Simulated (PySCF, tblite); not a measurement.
# C12H14O: NMR shifts, part 1 of 2

What do calculations give for the NMR shifts of C12H14O (`O=C(c1ccccc1)C1CCCC1`)?

Programs: tblite 0.8.0 and PySCF 2.14.0, with routines of our own; each step states its level. All values are computed. Atoms count from 0.

**What was measured.**

Pretsch, Buehlmann, Badertscher, Structure Determination of Organic Compounds, 4th ed. (2009) reports, for a solution: ¹³C shift of C8 against TMS 46.4 ppm; ¹³C shift of C9, C12 against TMS 30 ppm; ¹³C shift of C10, C11 against TMS 26.3 ppm.

The results are compared with them further down.

## Step 1: The starting structure

27 atoms, charge 0, multiplicity 1; geometry from: force field, distance geometry or constructed start.

## Step 2: Optimising the geometry with GFN2-xTB

Job settings and geometry (Å):

```
{"job": {"kind": "relax", "xc": "GFN2-xTB", "basis": "xTB"}, "charge": 0, "multiplicity": 1}
O     -0.520900    -0.359900     2.135600
C     -0.113400    -0.361100     0.972200
C      1.363500    -0.175800     0.745200
C      2.172000     0.123000     1.842600
C      3.546300     0.304900     1.692500
C      4.117700     0.201300     0.421900
C      3.322400    -0.089100    -0.682800
C      1.948800    -0.276700    -0.521400
C     -1.039200    -0.561600    -0.216300
C     -2.465400    -0.990700     0.188100
C     -3.375500    -0.294200    -0.813200
C     -2.715200     1.060000    -0.975600
C     -1.227200     0.739500    -1.016300
H      1.740900     0.202000     2.841200
H      4.164800     0.537600     2.553400
H      5.189400     0.347800     0.306000
H      3.773400    -0.172200    -1.664900
H      1.360500    -0.513000    -1.409000
H     -0.626300    -1.347200    -0.850800
H     -2.720100    -0.667400     1.203900
H     -2.583300    -2.074000     0.151000
H     -4.403900    -0.213500    -0.451100
H     -3.377300    -0.829700    -1.757900
H     -3.055200     1.582100    -1.875200
H     -2.930500     1.698900    -0.107100
H     -0.637600     1.578500    -0.642900
H     -0.920500     0.566300    -2.061700
```

Run with:

```console
$ OMP_NUM_THREADS=2 python large_run.py task.json out
```

This one command runs all jobs of the session in turn.

The program printed:

```text
step      E/eV     max force
  0   -1003.77938    1.615
  1   -1003.81180    1.654
  2   -1003.83610    0.315
  3   -1003.84333    0.223
  4   -1003.85091    0.184
  5   -1003.85389    0.147
  6   -1003.85820    0.147
  7   -1003.86192    0.163
  8   -1003.86506    0.114
  9   -1003.86730    0.109
 10   -1003.86934    0.119
 11   -1003.87117    0.132
 12   -1003.87272    0.102
 13   -1003.87393    0.079
 14   -1003.87443    0.051
 15   -1003.87526    0.060
 16   -1003.87542    0.061
 17   -1003.87573    0.056
 18   -1003.87615    0.048
 19   -1003.87631    0.034
 20   -1003.87657    0.042
 21   -1003.87675    0.040
 22   -1003.87691    0.031
 23   -1003.87707    0.030
 24   -1003.87726    0.037
 25   -1003.87749    0.040
 26   -1003.87772    0.029
 27   -1003.87791    0.028
 28   -1003.87806    0.030
 29   -1003.87818    0.032
 30   -1003.87830    0.023
 31   -1003.87841    0.021
 32   -1003.87852    0.028
 33   -1003.87863    0.023
 34   -1003.87873    0.022
 35   -1003.87884    0.021
 36   -1003.87894    0.024
 37   -1003.87904    0.028
 38   -1003.87915    0.024
 39   -1003.87930    0.027
 40   -1003.87950    0.039
 41   -1003.87969    0.041
 42   -1003.87984    0.026
 43   -1003.87995    0.024
 44   -1003.88007    0.023
 45   -1003.88020    0.035
 46   -1003.88031    0.032
 47   -1003.88040    0.020
```

The steps of the relaxation:

```
step  energy from step 0 (eV)  largest force (eV/Å)
   0                   0.0000                1.6146
   1                  -0.0324                1.6535
   2                  -0.0567                0.3159
   3                  -0.0640                0.2234
   4                  -0.0715                0.1835
   5                  -0.0745                0.1467
   6                  -0.0788                0.1471
   7                  -0.0825                0.1634
   8                  -0.0857                0.1137
  11                  -0.0918                0.1324
  14                  -0.0951                0.0511
  17                  -0.0964                0.0562
  20                  -0.0972                0.0422
  23                  -0.0977                0.0296
  27                  -0.0985                0.0278
  30                  -0.0989                0.0233
  33                  -0.0993                0.0230
  36                  -0.0996                0.0241
  39                  -0.0999                0.0268
  43                  -0.1006                0.0242
  44                  -0.1007                0.0230
  45                  -0.1008                0.0353
  46                  -0.1009                0.0324
  47                  -0.1010                0.0197
```

Close pairs (by a distance rule), those that changed most:

```
   bond  before (Å)  after (Å)  change (Å)
  O0–C1       1.233      1.211      -0.021
  C1–C2       1.506      1.490      -0.016
  C3–C4       1.394      1.381      -0.014
  C6–C7       1.396      1.383      -0.013
 C7–H17       1.091      1.078      -0.013
 C8–C12       1.539      1.552      +0.013
C12–H26       1.103      1.091      -0.012
  C4–C5       1.397      1.385      -0.012
```

The final coordinates are the input of the step that follows.

## Step 3: Relaxing the molecule at PBE0-D3(BJ)/def2-SVP

Job settings and geometry (Å):

```
{"job": {"xc": "PBE0", "basis": "def2-SVP", "d3": "d3bj", "grid": 1, "kind": "geom"}, "charge": 0, "multiplicity": 1}
O     -0.577214    -0.253503     2.117579
C     -0.132911    -0.340950     0.994112
C      1.322123    -0.156815     0.731070
C      2.138580     0.126722     1.827297
C      3.498929     0.305376     1.673653
C      4.069196     0.205559     0.415100
C      3.270723    -0.072350    -0.682413
C      1.908407    -0.254293    -0.530259
C     -1.020689    -0.603555    -0.210395
C     -2.446577    -1.020582     0.179237
C     -3.353335    -0.285417    -0.803267
C     -2.660613     1.065338    -0.945408
C     -1.177086     0.701165    -1.035271
H      1.675208     0.201302     2.799571
H      4.116412     0.521680     2.532697
H      5.132554     0.344706     0.288218
H      3.714716    -0.149825    -1.664283
H      1.312774    -0.468680    -1.402856
H     -0.557174    -1.382757    -0.818473
H     -2.647611    -0.683025     1.197326
H     -2.575942    -2.101613     0.145926
H     -4.378006    -0.200073    -0.444312
H     -3.365080    -0.801771    -1.765618
H     -2.996338     1.628537    -1.815551
H     -2.844875     1.665746    -0.053502
H     -0.543159     1.499344    -0.648662
H     -0.894949     0.525589    -2.074221
```

The program printed:

```text
step   0  E = -539.94248298  max force = 0.009935
step   1  E = -539.94471027  max force = 0.002137
step   2  E = -539.94474135  max force = 0.001135
step   3  E = -539.94475526  max force = 0.001314
step   4  E = -539.94475835  max force = 0.000877
step   5  E = -539.94476981  max force = 0.000814
step   6  E = -539.94478009  max force = 0.000467
step   7  E = -539.94481116  max force = 0.001732
step   8  E = -539.94485966  max force = 0.001755
step   9  E = -539.94490923  max force = 0.001407
step  10  E = -539.94493293  max force = 0.000939
step  11  E = -539.94496284  max force = 0.001571
step  12  E = -539.94499295  max force = 0.000851
step  13  E = -539.94502664  max force = 0.000398
step  14  E = -539.94502542  max force = 0.000364
optimisation converged
```

Wall time 2.7 min (2 threads of Arm Neoverse V2, shared host); peak memory 1.4 GiB.

Along the way:

```
step  energy from step 0 (eV)  largest force component (eV/Å)
   0                   0.0000                          0.5109
   1                  -0.0606                          0.1099
   2                  -0.0615                          0.0584
   3                  -0.0618                          0.0676
   4                  -0.0619                          0.0451
   5                  -0.0622                          0.0419
   6                  -0.0625                          0.0240
   7                  -0.0634                          0.0891
   8                  -0.0647                          0.0902
   9                  -0.0660                          0.0724
  10                  -0.0667                          0.0483
  11                  -0.0675                          0.0808
  12                  -0.0683                          0.0438
  13                  -0.0692                          0.0205
  14                  -0.0692                          0.0187
```

Distances of close pairs at the start and the end, largest changes first:

```
   bond  before (Å)  after (Å)  change (Å)
 C7–H17       1.078      1.091      +0.013
 C5–H15       1.080      1.093      +0.013
 C4–H14       1.080      1.092      +0.013
C11–H24       1.091      1.103      +0.012
 C3–H13       1.080      1.092      +0.012
 C6–H16       1.080      1.092      +0.012
C12–H26       1.091      1.102      +0.012
C10–H22       1.092      1.104      +0.011
```

The end geometry stands in the next job.

```
                         at the end point                value
  point group (found at 0.08 Å tolerance)                   C1
rotational constants (GHz, main isotopes)  2.071, 0.446, 0.403
                        dipole moment (D)                 2.70
```

## Step 4: NMR shifts: GIAO PBE0/pcSseg-2

Job settings and geometry (Å):

```
{"job": {"kind": "nmr", "xc": "PBE0", "basis": "pcSseg-2", "pop": true}, "charge": 0, "multiplicity": 1}
O     -0.865095    -0.249480     1.797465
C     -0.345493    -0.367837     0.708177
C      1.137364    -0.192819     0.566465
C      1.871274     0.081198     1.728275
C      3.249381     0.252072     1.671371
C      3.914120     0.154170     0.447628
C      3.194080    -0.114251    -0.715509
C      1.813223    -0.288343    -0.657138
C     -1.162593    -0.647460    -0.543985
C     -2.585186    -1.151507    -0.221541
C     -3.547852    -0.156431    -0.880011
C     -2.754486     1.144726    -0.905406
C     -1.365137     0.679848    -1.327776
H      1.323881     0.153451     2.670177
H      3.811618     0.462992     2.584026
H      4.997495     0.288449     0.400428
H      3.711364    -0.189139    -1.674691
H      1.264224    -0.495453    -1.577302
H     -0.606610    -1.370298    -1.158343
H     -2.713238    -1.140555     0.870719
H     -2.742836    -2.183653    -0.565710
H     -4.508178    -0.074985    -0.348922
H     -3.776543    -0.466134    -1.914377
H     -3.174849     1.911563    -1.573809
H     -2.709922     1.576690     0.108780
H     -0.575721     1.422351    -1.134964
H     -1.352376     0.469434    -2.409819
```

With the program's defaults for keys left out, this is: GIAO PBE0/pcSseg-2 NMR shielding, non-relativistic, gas phase.

The program printed:

```text
start: PBE on a coarse grid of 21630 points
cycle   1  E = -540.1772749637  dE =  1.570e+00  |g| = 1.062e+00  |ddm| = 3.829e+00
cycle   2  E = -538.9775006251  dE =  1.200e+00  |g| = 2.530e+00  |ddm| = 7.714e+00
cycle   3  E = -540.3529710728  dE = -1.375e+00  |g| = 5.730e-01  |ddm| = 7.214e+00
cycle   4  E = -540.4253814823  dE = -7.241e-02  |g| = 1.626e-01  |ddm| = 6.271e-01
cycle   5  E = -540.4301881038  dE = -4.807e-03  |g| = 6.891e-02  |ddm| = 1.923e-01
cycle   6  E = -540.4310272004  dE = -8.391e-04  |g| = 3.623e-02  |ddm| = 9.302e-02
cycle   7  E = -540.4313966112  dE = -3.694e-04  |g| = 8.787e-03  |ddm| = 3.574e-02
final grid: 198860 points
cycle   8  E = -540.4878361074  dE = -8.285e-03  |g| = 6.593e-02  |ddm| = 6.749e-01
cycle   9  E = -540.4855534499  dE =  2.283e-03  |g| = 1.276e-01  |ddm| = 1.462e-01
cycle  10  E = -540.4887172361  dE = -3.164e-03  |g| = 1.314e-02  |ddm| = 1.060e-01
cycle  11  E = -540.4887480520  dE = -3.082e-05  |g| = 4.703e-03  |ddm| = 1.830e-02
cycle  12  E = -540.4887547879  dE = -6.736e-06  |g| = 1.526e-03  |ddm| = 5.355e-03
cycle  13  E = -540.4887528294  dE =  1.959e-06  |g| = 5.533e-04  |ddm| = 2.161e-03
cycle  14  E = -540.4887528162  dE =  1.315e-08  |g| = 1.156e-04  |ddm| = 1.155e-03
cycle  15  E = -540.4887518807  dE =  9.356e-07  |g| = 4.759e-05  |ddm| = 1.013e-03
converged SCF energy = -540.4887518807

GIAO shielding tensors (ppm)
atom      isotropic    diamagn.    paramagn.     s11        s22        s33       span
  0 O     -273.601     402.291    -675.891   -846.360   -375.463    401.021   1247.381
  1 C      -25.707     257.080    -282.788   -118.419    -50.123     91.421    209.840
  2 C       39.828     251.141    -211.313    -56.751     15.552    160.683    217.434
  3 C       43.429     257.163    -213.734    -67.960     15.570    182.677    250.636
  4 C       46.010     253.134    -207.125    -67.384     31.746    173.666    241.050
  5 C       41.481     252.383    -210.903    -74.802     25.795    173.448    248.250
  6 C       47.355     256.021    -208.666    -66.696     35.429    173.331    240.027
  7 C       45.102     258.117    -213.015    -58.536     20.459    173.384    231.920
  8 C      136.826     257.568    -120.742    104.209    149.840    156.429     52.220
  9 C      157.930     243.220     -85.290    130.239    170.681    172.870     42.630
 10 C      152.399     239.896     -87.497    128.241    160.075    168.882     40.641
 11 C      154.596     245.292     -90.696    132.345    163.765    167.678     35.334
 12 C      146.326     249.714    -103.388    117.330    153.680    167.968     50.637
 13 H       22.429      34.713     -12.284     17.761     21.643     27.882     10.121
 14 H       23.513      28.255      -4.742     19.950     23.555     27.034      7.084
 15 H       23.486      26.394      -2.907     20.318     23.236     26.904      6.586
 16 H       23.580      31.092      -7.512     19.995     23.244     27.502      7.507
 17 H       22.982      37.672     -14.689     18.678     20.255     30.015     11.337
 18 H       27.365      37.266      -9.901     21.961     27.054     33.080     11.119
 19 H       28.290      32.097      -3.808     23.095     27.078     34.697     11.602
 20 H       29.660      29.104       0.556     24.704     27.331     36.944     12.241
 21 H       29.294      24.902       4.392     24.820     26.376     36.686     11.865
 22 H       29.791      26.616       3.174     25.408     27.034     36.930     11.521
 23 H       29.704      27.417       2.287     24.792     26.871     37.448     12.657
 24 H       29.976      32.594      -2.618     26.055     27.800     36.074     10.020
 25 H       29.465      35.605      -6.140     24.491     29.442     34.462      9.970
 26 H       29.293      33.430      -4.137     23.888     28.003     35.989     12.100
```

Wall time 50 s (2 threads of Arm Neoverse V2, shared host); peak memory 1.7 GiB.

Shifts follow as δ = σ(reference) − σ, with reference shieldings (ppm) from runs at the same level and on the same kind of geometry: ¹H TMS 31.25, ¹³C TMS 184.1, ¹⁷O H2O 328.2. The references are single molecules in the gas phase, so shifts against H2O, NH3, PH3, H3PO4 or CFCl3 are not on the usual liquid scales and can be off by tens of ppm. Atoms listed in one row are averaged.

```
   atoms                            environment  σ (ppm)  δ (ppm)  measured
      C1                 ketone carbonyl carbon    -25.7    209.8         –
      C2            substituted aromatic carbon     39.8    144.3         –
      C5                            aromatic CH     41.5    142.6         –
  C3, C7                            aromatic CH     44.3    139.9         –
  C4, C6                            aromatic CH     46.7    137.4         –
      C8                 sp3 CH α to a carbonyl    136.8     47.3      46.4
 C9, C12                      sp3 CH2 in a ring    152.1     32.0      30.0
C10, C11                      sp3 CH2 in a ring    153.5     30.6      26.3
H13, H17             hydrogen on an aromatic CH    22.71     8.54         –
     H15             hydrogen on an aromatic CH    23.49     7.76         –
H14, H16             hydrogen on an aromatic CH    23.55     7.70         –
     H18  hydrogen on an sp3 CH α to a carbonyl    27.37     3.88         –
H19, H25       hydrogen on an sp3 CH2 in a ring    28.88     2.37         –
H20, H26       hydrogen on an sp3 CH2 in a ring    29.48     1.77         –
H21, H24       hydrogen on an sp3 CH2 in a ring    29.64     1.61         –
H22, H23       hydrogen on an sp3 CH2 in a ring    29.75     1.50         –
      O0                          ketone oxygen   -273.6    601.8         –
```

Measured data from: solution, not stated per compound (mostly CDCl3 or CCl4); Pretsch, Buehlmann, Badertscher, Structure Determination of Organic Compounds, 4th ed. (2009), against TMS.

Charges from the same density, by scheme (e):

```
   atoms  Mulliken    IAO  Hirshfeld  ESP fit
      O0     -0.42  -0.43      -0.22    -0.41
      C1      0.38   0.38       0.16     0.23
      C2      0.22  -0.06      -0.02     0.15
  C3, C7     -0.12  -0.13      -0.04    -0.17
  C4, C6     -0.05  -0.15      -0.05    -0.12
      C5      0.00  -0.14      -0.04    -0.12
      C8     -0.10  -0.17      -0.04     0.16
 C9, C12     -0.06  -0.27      -0.08    -0.09
C10, C11     -0.07  -0.26      -0.08    -0.10
```

Mayer bond orders: O0–C1 1.86, C1–C2 0.99, C2–C3 1.41, C3–C4 1.45, C4–C5 1.39, C5–C6 1.41, C6–C7 1.48, C1–C8 0.95, C8–C9 1.00, C9–C10 0.99, C10–C11 0.98, C11–C12 0.94, C7–C2 1.32, C12–C8 0.98.

Ring of atoms C2, C3, C4, C5, C6, C7: NICS(0) -8.0, NICS(1) -9.9, NICS(1)zz -27.5 ppm (means of both faces).

Ring of atoms C8, C9, C10, C11, C12: NICS(0) -6.4, NICS(1) -3.8, NICS(1)zz -4.0 ppm (means of both faces).

## Step 5: NMR shifts: GIAO KT3/pcSseg-2

The job, as its differences from that of step 4:

```diff
@@ -1,2 +1,2 @@
-{"job": {"kind": "nmr", "xc": "PBE0", "basis": "pcSseg-2", "pop": true}, "charge": 0, "multiplicity": 1}
+{"job": {"kind": "nmr", "xc": "KT3", "basis": "pcSseg-2", "pop": false}, "charge": 0, "multiplicity": 1}
 O     -0.865095    -0.249480     1.797465
```

Level: GIAO KT3/pcSseg-2 NMR shielding, non-relativistic, gas phase.

The program printed:

```text
start: PBE on a coarse grid of 21630 points
cycle   1  E = -540.1772749637  dE =  1.570e+00  |g| = 1.062e+00  |ddm| = 3.829e+00
cycle   2  E = -538.9775006294  dE =  1.200e+00  |g| = 2.530e+00  |ddm| = 7.714e+00
cycle   3  E = -540.3529712275  dE = -1.375e+00  |g| = 5.730e-01  |ddm| = 7.214e+00
cycle   4  E = -540.4253802277  dE = -7.241e-02  |g| = 1.626e-01  |ddm| = 6.271e-01
cycle   5  E = -540.4301890669  dE = -4.809e-03  |g| = 6.891e-02  |ddm| = 1.923e-01
cycle   6  E = -540.4310261555  dE = -8.371e-04  |g| = 3.623e-02  |ddm| = 9.306e-02
cycle   7  E = -540.4313965364  dE = -3.704e-04  |g| = 8.786e-03  |ddm| = 3.575e-02
final grid: 198860 points
cycle   8  E = -549.8342293420  dE = -4.605e-02  |g| = 1.553e-01  |ddm| = 4.981e+00
cycle   9  E = -549.7999217442  dE =  3.431e-02  |g| = 4.407e-01  |ddm| = 6.439e-01
cycle  10  E = -549.8383961751  dE = -3.847e-02  |g| = 3.258e-02  |ddm| = 4.965e-01
cycle  11  E = -549.8385658187  dE = -1.696e-04  |g| = 1.888e-02  |ddm| = 5.072e-02
cycle  12  E = -549.8386606879  dE = -9.487e-05  |g| = 6.504e-03  |ddm| = 2.139e-02
cycle  13  E = -549.8386726867  dE = -1.200e-05  |g| = 1.528e-03  |ddm| = 6.620e-03
cycle  14  E = -549.8386748259  dE = -2.139e-06  |g| = 4.685e-04  |ddm| = 2.044e-03
cycle  15  E = -549.8386739983  dE =  8.276e-07  |g| = 1.672e-04  |ddm| = 9.940e-04
cycle  16  E = -549.8386738015  dE =  1.968e-07  |g| = 8.308e-05  |ddm| = 7.186e-04
converged SCF energy = -549.8386738015

GIAO shielding tensors (ppm)
atom      isotropic    diamagn.    paramagn.     s11        s22        s33       span
  0 O     -222.865     402.344    -625.209   -737.590   -323.520    392.514   1130.104
  1 C      -12.937     261.974    -274.911    -95.691    -30.714     87.593    183.284
  2 C       48.766     263.398    -214.632    -37.409     25.877    157.829    195.238
  3 C       53.326     261.573    -208.248    -47.857     30.020    177.814    225.670
  4 C       54.672     256.587    -201.915    -48.337     44.975    167.378    215.715
  5 C       50.925     255.395    -204.470    -54.540     39.738    167.576    222.115
  6 C       55.860     259.326    -203.466    -48.046     48.207    167.419    215.465
  7 C       54.197     265.295    -211.098    -39.466     33.901    168.156    207.622
  8 C      135.208     260.402    -125.194    104.240    148.430    152.954     48.714
  9 C      154.480     244.196     -89.716    127.731    165.913    169.796     42.064
 10 C      148.704     239.451     -90.747    125.322    156.307    164.483     39.161
 11 C      150.906     246.497     -95.590    129.525    159.982    163.212     33.687
 12 C      142.643     252.075    -109.432    114.182    149.186    164.560     50.378
 13 H       22.870      35.031     -12.161     18.379     22.381     27.851      9.472
 14 H       23.914      25.418      -1.504     20.498     24.219     27.026      6.528
 15 H       23.923      22.811       1.112     20.887     23.960     26.921      6.035
 16 H       23.989      29.350      -5.360     20.579     23.901     27.488      6.910
 17 H       23.412      40.268     -16.857     19.243     21.027     29.965     10.722
 18 H       27.438      38.913     -11.475     22.229     27.168     32.917     10.688
 19 H       28.429      32.863      -4.434     23.450     27.335     34.501     11.051
 20 H       29.718      28.351       1.367     24.938     27.569     36.646     11.708
 21 H       29.310      23.084       6.226     25.046     26.607     36.277     11.231
 22 H       29.858      25.698       4.159     25.559     27.264     36.750     11.190
 23 H       29.709      26.361       3.348     25.014     27.075     37.038     12.023
 24 H       30.070      34.153      -4.083     26.284     28.004     35.923      9.639
 25 H       29.443      38.646      -9.203     24.694     29.521     34.114      9.420
 26 H       29.361      33.827      -4.466     24.109     28.135     35.839     11.730
```

Wall time 30 s (2 threads of Arm Neoverse V2, shared host); peak memory 1.3 GiB.

(Continued in part 2 of 2.)
